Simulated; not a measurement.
**CH8InN: one molecule under many settings**

How do the results and run time of CH8InN respond when the settings are drawn wide?

Program: an electronic-structure code, Gaussian basis. Level of theory: the settings change from run to run. These are calculated values, not measurements.

## Step 1: The relaxed structure

An earlier PBE0-D4 in a triple-zeta def2 set relaxation fixed the geometry. In takes a core potential in def2 sets; no spin-orbit term is included.

SMILES `C[NH2+][InH3-]`, 11 atoms, charge 0, spin multiplicity 1.

Atoms are counted from 1 here; the program's logs count them from 0.

Bond lengths: C1–N2 1.465 Å, C1–H4 1.090 Å, C1–H5 1.094 Å, C1–H6 1.090 Å, N2–In3 2.376 Å, N2–H7 1.014 Å, N2–H8 1.014 Å, In3–H9 1.738 Å, In3–H10 1.738 Å, In3–H11 1.737 Å. Angles: N2–C1–H4 108.9°, N2–C1–H5 112.9°, N2–C1–H6 108.9°, H4–C1–H5 109.0°, H4–C1–H6 107.8°, H5–C1–H6 109.0°, C1–N2–In3 113.4°, C1–N2–H7 110.7°, C1–N2–H8 110.7°, In3–N2–H7 107.6°, In3–N2–H8 107.6°, H7–N2–H8 106.7°, N2–In3–H9 96.0°, N2–In3–H10 95.9°, N2–In3–H11 97.3°, H9–In3–H10 118.5°, H9–In3–H11 118.9°, H10–In3–H11 118.9°.

## Step 2: B3LYP/def2-mTZVPP

Set apart from the defaults: charge -1, multiplicity 2.

in.yaml reads:

```yaml
crystal:
  periodic: [false, false, false]
  atoms:
    - {symbol: C, position_ang: [1.209241, -0.837465, 0.121088]}
    - {symbol: N, position_ang: [0.501590, 0.399661, 0.460862]}
    - {symbol: In, position_ang: [-1.666936, 0.538544, -0.500124]}
    - {symbol: H, position_ang: [1.303452, -0.904568, -0.962810]}
    - {symbol: H, position_ang: [2.204811, -0.896053, 0.570065]}
    - {symbol: H, position_ang: [0.616482, -1.688028, 0.457910]}
    - {symbol: H, position_ang: [1.026965, 1.209247, 0.150656]}
    - {symbol: H, position_ang: [0.397444, 0.488276, 1.465357]}
    - {symbol: H, position_ang: [-1.139207, 0.439633, -2.153024]}
    - {symbol: H, position_ang: [-2.290862, -0.895686, 0.257603]}
    - {symbol: H, position_ang: [-2.097479, 2.089439, 0.153117]}
basis:
  gaussian: {orbitals: def2-mTZVPP}
total_charge: -1
magnetization: {spin_polarized: true, initial_magnetization: 1}
hamiltonian: {xc: {name: B3LYP}}
```

Run with:

```bash
> dft run in.yaml --threads 4 --pin off --events-out ev --progress --plain --max-ram 10444MiB
```

The program printed:

```text
Functional definition: B3LYP
  name "B3LYP"
  cite "Stephens, Devlin, Chabalowski & Frisch, J. Phys. Chem. 98, 11623 (1994) doi:10.1021/j100096a001"
  cite "Becke, Phys. Rev. A 38, 3098 (1988) doi:10.1103/PhysRevA.38.3098"
  cite "Lee, Yang & Parr, Phys. Rev. B 37, 785 (1988) doi:10.1103/PhysRevB.37.785"
  cite "Vosko, Wilk & Nusair, Can. J. Phys. 58, 1200 (1980) doi:10.1139/p80-159"
  parameter a0 = 0.2
  parameter ax = 0.72
  parameter ac = 0.81
  exchange = (1 - a0 - ax)*slater_x + ax*b88_x + a0*exact_x
  correlation = (1 - ac)*vwn_rpa_c + ac*lyp_c
1213 factors; their error is unknown
mean field evaluation 1: about -7830.4338 eV, gradient 2.0e1 eV
mean field evaluation 2: about -7831.3189 eV, gradient 1.8e1 eV
mean field evaluation 4: about -7832.8745 eV, gradient 1.1e0 eV
mean field evaluation 8: about -7832.8816 eV, gradient 2.7e-2 eV
mean field evaluation 16: about -7832.9093 eV, gradient 4.2e-5 eV
mean field -7832.90928640 eV, -287.8541069384 hartree, gradient 4.2e-5 eV, S^2 0.750627; 0 other end points of the search recorded, 0 dependent functions left out
reference -7832.90957254 eV, -287.8541174540 hartree; 22, 21 occupied and 97, 98 virtual orbitals, 1213 factors
Total energy: -7832.90957254 eV, -287.8541174540 hartree
```

Wall time 1.9 s (4 threads of Arm Neoverse V1, shared host); peak memory 0.32 GiB.

⟨S²⟩ 0.751.

## Step 3: HSE06/STO-3G

Set apart from the defaults: atoms shaken by 0.15 Å, a point charge of 1.00 e beside it, D4 dispersion, the search for lower states set to full.

in.yaml reads:

```yaml
crystal:
  periodic: [false, false, false]
  atoms:
    - {symbol: C, position_ang: [1.267286, -0.901291, 0.163788]}
    - {symbol: N, position_ang: [0.762778, 0.340599, 0.374433]}
    - {symbol: In, position_ang: [-1.858487, 0.513657, -0.769205]}
    - {symbol: H, position_ang: [1.133026, -0.476568, -1.147515]}
    - {symbol: H, position_ang: [1.825736, -1.128790, 0.742731]}
    - {symbol: H, position_ang: [0.507683, -1.620715, 0.369326]}
    - {symbol: H, position_ang: [0.792999, 1.244234, 0.023504]}
    - {symbol: H, position_ang: [0.576657, 0.353699, 1.484906]}
    - {symbol: H, position_ang: [-1.055321, 0.401856, -2.137731]}
    - {symbol: H, position_ang: [-2.518812, -0.870438, 0.168662]}
    - {symbol: H, position_ang: [-2.042792, 2.070315, 0.245238]}
basis:
  gaussian: {orbitals: STO-3G, point_charges: [{charge: 1.00, position_ang: [6.597, 0.811, -0.925]}]}
hamiltonian: {xc: {name: HSE06}, dispersion: d4}
scf: {lower_state_search: full}
```

Same command.

The program printed, cut to the lines that bear on the results:

```text
Functional definition: HSE06
  name "HSE06"
  cite "Heyd, Scuseria & Ernzerhof, J. Chem. Phys. 118, 8207 (2003) doi:10.1063/1.1564060"
  cite "Krukau, Vydrov, Izmaylov & Scuseria, J. Chem. Phys. 125, 224106 (2006) doi:10.1063/1.2404663"
  cite "Heyd & Scuseria, J. Chem. Phys. 120, 7274 (2004) doi:10.1063/1.1668634"
  cite "Ernzerhof & Perdew, J. Chem. Phys. 109, 3313 (1998) doi:10.1063/1.476928"
  cite "Perdew, Burke & Ernzerhof, Phys. Rev. Lett. 77, 3865 (1996) doi:10.1103/PhysRevLett.77.3865"
  parent pbe
[...]
  # The whole range is PBE's own exchange, as in plane waves. The composition of these papers is wPBEh.
[...]
611 factors; integrals over basis functions are off by at most 7.5e-5 eV
77 factors; integrals over basis functions are off by at most 2.2e-7 eV
[...]
mean field -157299.58951923 eV, -5780.6532933406 hartree, gradient 6.5e-5 eV, S^2 0.000000; 0 other end points of the search recorded, 0 dependent functions left out
reference -157299.58954398 eV, -5780.6532942501 hartree; 35, 35 occupied and 10, 10 virtual orbitals, 611 factors
Total energy: -157299.73355063 eV, -5780.6585863967 hartree
```

Wall time 0.7 s (4 threads of Arm Neoverse V1, shared host).

## Step 4: HSE06/def2-TZVPP

This run has charge -1, multiplicity 2, a grid of angular degree 11.

in.yaml reads:

```yaml
crystal:
  periodic: [false, false, false]
  atoms:
    - {symbol: C, position_ang: [1.209241, -0.837465, 0.121088]}
    - {symbol: N, position_ang: [0.501590, 0.399661, 0.460862]}
    - {symbol: In, position_ang: [-1.666936, 0.538544, -0.500124]}
    - {symbol: H, position_ang: [1.303452, -0.904568, -0.962810]}
    - {symbol: H, position_ang: [2.204811, -0.896053, 0.570065]}
    - {symbol: H, position_ang: [0.616482, -1.688028, 0.457910]}
    - {symbol: H, position_ang: [1.026965, 1.209247, 0.150656]}
    - {symbol: H, position_ang: [0.397444, 0.488276, 1.465357]}
    - {symbol: H, position_ang: [-1.139207, 0.439633, -2.153024]}
    - {symbol: H, position_ang: [-2.290862, -0.895686, 0.257603]}
    - {symbol: H, position_ang: [-2.097479, 2.089439, 0.153117]}
basis:
  gaussian: {orbitals: def2-TZVPP, final_grid: {core_spheres: 5, valence_spheres: 4, degree: 11}}
total_charge: -1
magnetization: {spin_polarized: true, initial_magnetization: 1}
hamiltonian: {xc: {name: HSE06}}
output: {forces: true}
```

Same command.

The program printed:

```text
Functional definition: HSE06
  name "HSE06"
  cite "Heyd, Scuseria & Ernzerhof, J. Chem. Phys. 118, 8207 (2003) doi:10.1063/1.1564060"
  cite "Krukau, Vydrov, Izmaylov & Scuseria, J. Chem. Phys. 125, 224106 (2006) doi:10.1063/1.2404663"
  cite "Heyd & Scuseria, J. Chem. Phys. 120, 7274 (2004) doi:10.1063/1.1668634"
  cite "Ernzerhof & Perdew, J. Chem. Phys. 109, 3313 (1998) doi:10.1063/1.476928"
  cite "Perdew, Burke & Ernzerhof, Phys. Rev. Lett. 77, 3865 (1996) doi:10.1103/PhysRevLett.77.3865"
  parent pbe
  parameter a = 0.25
  parameter omega = 0.11/bohr
  # The whole range is PBE's own exchange, as in plane waves. The composition of these papers is wPBEh.
  exchange = pbe_x - a*pbe_x_sr(omega) + a*exact_x_sr(omega)
  correlation = pbe_c
1288 factors; their error is unknown
119 factors; integrals over basis functions are off by at most 5.2e-7 eV
mean field evaluation 1: about -7824.7157 eV, gradient 2.2e1 eV
mean field evaluation 2: about -7825.1466 eV, gradient 2.2e1 eV
mean field evaluation 4: about -7827.5466 eV, gradient 9.5e-1 eV
mean field evaluation 8: about -7827.6094 eV, gradient 1.3e-1 eV
mean field evaluation 16: about -7827.6496 eV, gradient 6.3e-4 eV
mean field -7827.64958808 eV, -287.6608165906 hartree, gradient 3.9e-5 eV, S^2 0.751204; 2 other end points of the search recorded, 0 dependent functions left out
the calculation of the forces begins
reference -7827.64966347 eV, -287.6608193609 hartree; 22, 21 occupied and 202, 203 virtual orbitals, 1288 factors
Total energy: -7827.64966347 eV, -287.6608193609 hartree
Atom 0 at     1.209241    -0.837465     0.121088 Å, force     0.014539     0.040730     0.023015 eV/Å
Atom 1 at     0.501590     0.399661     0.460862 Å, force     0.240449    -0.511154    -0.163934 eV/Å
Atom 2 at    -1.666936     0.538544    -0.500124 Å, force    -0.490478     0.160426    -0.150991 eV/Å
Atom 3 at     1.303452    -0.904568    -0.962810 Å, force    -0.006240     0.056064    -0.055424 eV/Å
Atom 4 at     2.204811    -0.896053     0.570065 Å, force     0.061412     0.018896     0.041813 eV/Å
Atom 5 at     0.616482    -1.688028     0.457910 Å, force    -0.055005    -0.003742     0.059910 eV/Å
Atom 6 at     1.026965     1.209247     0.150656 Å, force     0.190460     0.299334    -0.158253 eV/Å
Atom 7 at     0.397444     0.488276     1.465357 Å, force    -0.068192     0.001480     0.380830 eV/Å
Atom 8 at    -1.139207     0.439633    -2.153024 Å, force     0.117417     0.018173    -0.127471 eV/Å
Atom 9 at    -2.290862    -0.895686     0.257603 Å, force    -0.005189    -0.128543     0.124555 eV/Å
Atom 10 at    -2.097479     2.089439     0.153117 Å, force     0.000826     0.048336     0.025951 eV/Å
Dipole moment:     1.027827    -0.325011     0.313608 e Å
```

It took 4.9 s on 4 threads of Arm Neoverse V1, shared host; peak memory 0.83 GiB.

Largest force 0.588 eV/Å, ⟨S²⟩ 0.751.

## Step 5: LC-wPBE/def2-TZVPP

Options: charge -1, multiplicity 2, restricted open-shell orbitals, relativity set to scalar, high accuracy.

in.yaml: that of step 4 with these lines changed.

```diff
@@ -15,6 +15,7 @@
 basis:
-  gaussian: {orbitals: def2-TZVPP, final_grid: {core_spheres: 5, valence_spheres: 4, degree: 11}}
+  gaussian: {orbitals: def2-TZVPP}
 total_charge: -1
-magnetization: {spin_polarized: true, initial_magnetization: 1}
-hamiltonian: {xc: {name: HSE06}}
+magnetization: {spin_polarized: false, initial_magnetization: 1}
+hamiltonian: {xc: {name: LC-wPBE}, pseudopotentials: {relativity: scalar}}
+accuracy: high
 output: {forces: true}
```

The command is unchanged.

The program printed, cut to the lines that bear on the results:

```text
Functional definition: LC-wPBE
  name "LC-wPBE"
  cite "Vydrov & Scuseria, J. Chem. Phys. 125, 234109 (2006) doi:10.1063/1.2409292"
  cite "Heyd & Scuseria, J. Chem. Phys. 120, 7274 (2004) doi:10.1063/1.1668634"
  cite "Ernzerhof & Perdew, J. Chem. Phys. 109, 3313 (1998) doi:10.1063/1.476928"
  cite "Perdew, Burke & Ernzerhof, Phys. Rev. Lett. 77, 3865 (1996) doi:10.1103/PhysRevLett.77.3865"
  parent pbe
[...]
4179 factors; integrals over basis functions are off by at most 6.2e-9 eV
799 factors; integrals over basis functions are off by at most 2.6e-9 eV
[...]
mean field -7831.43798880 eV, -287.8000377492 hartree, gradient 6.7e-8 eV, S^2 0.750000; 6 other end points of the search recorded, 0 dependent functions left out
[...]
reference -7831.43798880 eV, -287.8000377493 hartree; 22, 21 occupied and 202, 203 virtual orbitals, 4179 factors
[...]
Atom 1 at     0.501590     0.399661     0.460862 Å, force     0.427380    -0.409403    -0.018906 eV/Å
Atom 2 at    -1.666936     0.538544    -0.500124 Å, force    -0.733622     0.197999    -0.242987 eV/Å
Atom 3 at     1.303452    -0.904568    -0.962810 Å, force    -0.024780     0.029582     0.007485 eV/Å
Atom 4 at     2.204811    -0.896053     0.570065 Å, force    -0.002867    -0.026069    -0.016292 eV/Å
Atom 5 at     0.616482    -1.688028     0.457910 Å, force    -0.022530     0.032952     0.004360 eV/Å
Atom 6 at     1.026965     1.209247     0.150656 Å, force     0.039178     0.197649    -0.116607 eV/Å
Atom 7 at     0.397444     0.488276     1.465357 Å, force    -0.113711     0.021910     0.200838 eV/Å
Atom 8 at    -1.139207     0.439633    -2.153024 Å, force     0.176966    -0.010132     0.036288 eV/Å
Atom 9 at    -2.290862    -0.895686     0.257603 Å, force     0.150381    -0.041125     0.092498 eV/Å
Atom 10 at    -2.097479     2.089439     0.153117 Å, force     0.056995    -0.018837     0.017011 eV/Å
Dipole moment:     1.417005    -0.348428     0.486965 e Å
```

It took 26 s on 4 threads of Arm Neoverse V1, shared host; peak memory 1.8 GiB.

Largest force 0.798 eV/Å.

## Step 6: CAM-B3LYP/STO-3G

This run has unrestricted orbitals.

in.yaml: that of step 5 with these lines changed.

```diff
@@ -15,7 +15,5 @@
 basis:
-  gaussian: {orbitals: def2-TZVPP}
-total_charge: -1
-magnetization: {spin_polarized: false, initial_magnetization: 1}
-hamiltonian: {xc: {name: LC-wPBE}, pseudopotentials: {relativity: scalar}}
-accuracy: high
+  gaussian: {orbitals: STO-3G}
+magnetization: {spin_polarized: true, initial_magnetization: 0}
+hamiltonian: {xc: {name: CAM-B3LYP}}
 output: {forces: true}
```

The command is unchanged.

The program printed, cut to the lines that bear on the results:

```text
Functional definition: CAM-B3LYP
  name "CAM-B3LYP"
  cite "Yanai, Tew & Handy, Chem. Phys. Lett. 393, 51 (2004) doi:10.1016/j.cplett.2004.06.011"
  cite "Iikura, Tsuneda, Yanai & Hirao, J. Chem. Phys. 115, 3540 (2001) doi:10.1063/1.1383587"
  cite "Becke, Phys. Rev. A 38, 3098 (1988) doi:10.1103/PhysRevA.38.3098"
  cite "Lee, Yang & Parr, Phys. Rev. B 37, 785 (1988) doi:10.1103/PhysRevB.37.785"
  cite "Vosko, Wilk & Nusair, Can. J. Phys. 58, 1200 (1980) doi:10.1139/p80-159"
[...]
  # Exact exchange under (alpha + beta erf(omega r))/r, Becke's under what is left of 1/r.
[...]
617 factors; integrals over basis functions are off by at most 9.4e-5 eV
170 factors; integrals over basis functions are off by at most 2.1e-6 eV
[...]
Atom 1 at     0.501590     0.399661     0.460862 Å, force    -2.669481    -0.046550    -1.302933 eV/Å
Atom 2 at    -1.666936     0.538544    -0.500124 Å, force     0.059952    -0.041159     0.006076 eV/Å
Atom 3 at     1.303452    -0.904568    -0.962810 Å, force     0.058576     0.016514    -0.413581 eV/Å
Atom 4 at     2.204811    -0.896053     0.570065 Å, force     0.368072     0.014465     0.185506 eV/Å
Atom 5 at     0.616482    -1.688028     0.457910 Å, force    -0.224272    -0.305949     0.174276 eV/Å
Atom 6 at     1.026965     1.209247     0.150656 Å, force     1.029642     1.362242    -0.528829 eV/Å
Atom 7 at     0.397444     0.488276     1.465357 Å, force    -0.078090     0.092850     1.782521 eV/Å
Atom 8 at    -1.139207     0.439633    -2.153024 Å, force    -0.659598     0.132775     2.172974 eV/Å
Atom 9 at    -2.290862    -0.895686     0.257603 Å, force     0.842266     1.875308    -0.973006 eV/Å
Atom 10 at    -2.097479     2.089439     0.153117 Å, force     0.634298    -2.045799    -0.829800 eV/Å
Dipole moment:     1.034937    -0.076202     0.453067 e Å
```

Run time: 1.3 s. Hardware: 4 threads of Arm Neoverse V1, shared host.

Largest force 2.971 eV/Å, dipole 5.44 D, ⟨S²⟩ 0.000.

## Step 7: CAM-B3LYP/ANO-RCC-VTZP

in.yaml: that of step 6 with these lines changed.

```diff
@@ -15,4 +15,3 @@
 basis:
-  gaussian: {orbitals: STO-3G}
-magnetization: {spin_polarized: true, initial_magnetization: 0}
+  gaussian: {orbitals: ANO-RCC-VTZP}
 hamiltonian: {xc: {name: CAM-B3LYP}}
```

Same command.

The program printed, cut to the lines that bear on the results:

```text
Functional definition: CAM-B3LYP
  name "CAM-B3LYP"
  cite "Yanai, Tew & Handy, Chem. Phys. Lett. 393, 51 (2004) doi:10.1016/j.cplett.2004.06.011"
  cite "Iikura, Tsuneda, Yanai & Hirao, J. Chem. Phys. 115, 3540 (2001) doi:10.1063/1.1383587"
  cite "Becke, Phys. Rev. A 38, 3098 (1988) doi:10.1103/PhysRevA.38.3098"
  cite "Lee, Yang & Parr, Phys. Rev. B 37, 785 (1988) doi:10.1103/PhysRevB.37.785"
  cite "Vosko, Wilk & Nusair, Can. J. Phys. 58, 1200 (1980) doi:10.1139/p80-159"
[...]
  # Exact exchange under (alpha + beta erf(omega r))/r, Becke's under what is left of 1/r.
[...]
1661 factors; their error is unknown
438 factors; integrals over basis functions are off by at most 1.4e-5 eV
[...]
mean field -162694.87648908 eV, -5978.9264324256 hartree, gradient 2.1e-5 eV, S^2 0.000000; 0 other end points of the search recorded, 0 dependent functions left out
[...]
Atom 1 at     0.501590     0.399661     0.460862 Å, force     0.019324     0.151179     0.092529 eV/Å
Atom 2 at    -1.666936     0.538544    -0.500124 Å, force    -0.026920     0.004794    -0.010584 eV/Å
Atom 3 at     1.303452    -0.904568    -0.962810 Å, force    -0.004521     0.005676     0.111684 eV/Å
Atom 4 at     2.204811    -0.896053     0.570065 Å, force    -0.110788     0.011782    -0.047570 eV/Å
Atom 5 at     0.616482    -1.688028     0.457910 Å, force     0.065619     0.086246    -0.031360 eV/Å
Atom 6 at     1.026965     1.209247     0.150656 Å, force    -0.039859    -0.039491     0.019201 eV/Å
Atom 7 at     0.397444     0.488276     1.465357 Å, force    -0.002926     0.002496    -0.059774 eV/Å
Atom 8 at    -1.139207     0.439633    -2.153024 Å, force    -0.035948     0.003828     0.070109 eV/Å
Atom 9 at    -2.290862    -0.895686     0.257603 Å, force     0.016472     0.065404    -0.040860 eV/Å
Atom 10 at    -2.097479     2.089439     0.153117 Å, force     0.011405    -0.069938    -0.033173 eV/Å
Dipole moment:     0.906631    -0.085763     0.386503 e Å
```

It took 16 s on 4 threads of Arm Neoverse V1, shared host; peak memory 1.2 GiB.

Largest force 0.257 eV/Å, dipole 4.75 D.

## Step 8: revPBE0/def2-TZVPD

Options: D3(BJ) with three-body dispersion.

in.yaml: that of step 7 with these lines changed.

```diff
@@ -15,4 +15,3 @@
 basis:
-  gaussian: {orbitals: ANO-RCC-VTZP}
-hamiltonian: {xc: {name: CAM-B3LYP}}
-output: {forces: true}
+  gaussian: {orbitals: def2-TZVPD}
+hamiltonian: {xc: {name: revPBE0}, dispersion: d3bjatm}
```

Launched as before.

The program printed:

```text
Functional definition: revPBE0
  name "revPBE0"
  cite "Zhang & Yang, Phys. Rev. Lett. 80, 890 (1998) doi:10.1103/PhysRevLett.80.890"
  cite "Adamo & Barone, J. Chem. Phys. 110, 6158 (1999) doi:10.1063/1.478522"
  cite "Perdew, Burke & Ernzerhof, Phys. Rev. Lett. 77, 3865 (1996) doi:10.1103/PhysRevLett.77.3865"
  parameter a = 0.25
  parameter kappa = 1.245
  parameter beta = 0.06672455060314922
  exchange = (1 - a)*pbe_x(kappa = kappa, mu = beta*pi^2/3) + a*exact_x
  correlation = pbe_c(beta = beta)
1274 factors; their error is unknown
mean field evaluation 1: about -7826.1497 eV, gradient 5.2e1 eV
mean field evaluation 2: about -7822.2142 eV, gradient 6.6e1 eV
mean field evaluation 4: about -7831.7541 eV, gradient 2.9e0 eV
mean field evaluation 8: about -7831.7709 eV, gradient 2.5e-2 eV
mean field evaluation 16: about -7831.7986 eV, gradient 8.2e-5 eV
mean field -7831.79862121 eV, -287.8132907457 hartree, gradient 8.2e-5 eV, S^2 0.000000; 0 other end points of the search recorded, 0 dependent functions left out
reference -7831.79868700 eV, -287.8132931633 hartree; 21, 21 occupied and 181, 181 virtual orbitals, 1274 factors
Total energy: -7832.20705134 eV, -287.8283002760 hartree
```

It took 2 s on 4 threads of Arm Neoverse V1, shared host; peak memory 0.35 GiB.

## Step 9: The runs in one table

| level | charge | multiplicity | geometry | functions | energy (eV) | time |
| --- | --- | --- | --- | --- | --- | --- |
| B3LYP/def2-mTZVPP | -1 | 2 | relaxed | 119 | -7832.910 | 1.9 s |
| HSE06/STO-3G | 0 | 1 | shaken, point charge | 45 | -157299.734 | 0.7 s |
| HSE06/def2-TZVPP | -1 | 2 | relaxed | 224 | -7827.650 | 4.9 s |
| LC-wPBE/def2-TZVPP | -1 | 2 | relaxed | 224 | -7831.438 | 26 s |
| CAM-B3LYP/STO-3G | 0 | 1 | relaxed | 45 | -157320.737 | 1.3 s |
| CAM-B3LYP/ANO-RCC-VTZP | 0 | 1 | relaxed | 240 | -162694.877 | 16 s |
| revPBE0/def2-TZVPD | 0 | 1 | relaxed | 202 | -7832.207 | 2 s |

## Step 10: Outcome

```
                                         quantity                     value
                                             runs                         7
                                         quickest       HSE06/STO-3G, 0.7 s
                                          slowest  LC-wPBE/def2-TZVPP, 26 s
spread of total energies, same state and geometry               154862.7 eV
                  dipole, same state and geometry            4.75 to 5.44 D
```

In words: LC-wPBE/def2-TZVPP took 36 times as long as HSE06/STO-3G. The jobs differ in tasks and options as well as level. Total energies at one charge and spin differ by 154863 eV between levels, so only differences within one level mean anything. At the PBE0-D4/def2-TZVP geometry and in the same state, runs without warnings or point charges leave forces up to 2.97 eV/Å (CAM-B3LYP/STO-3G).
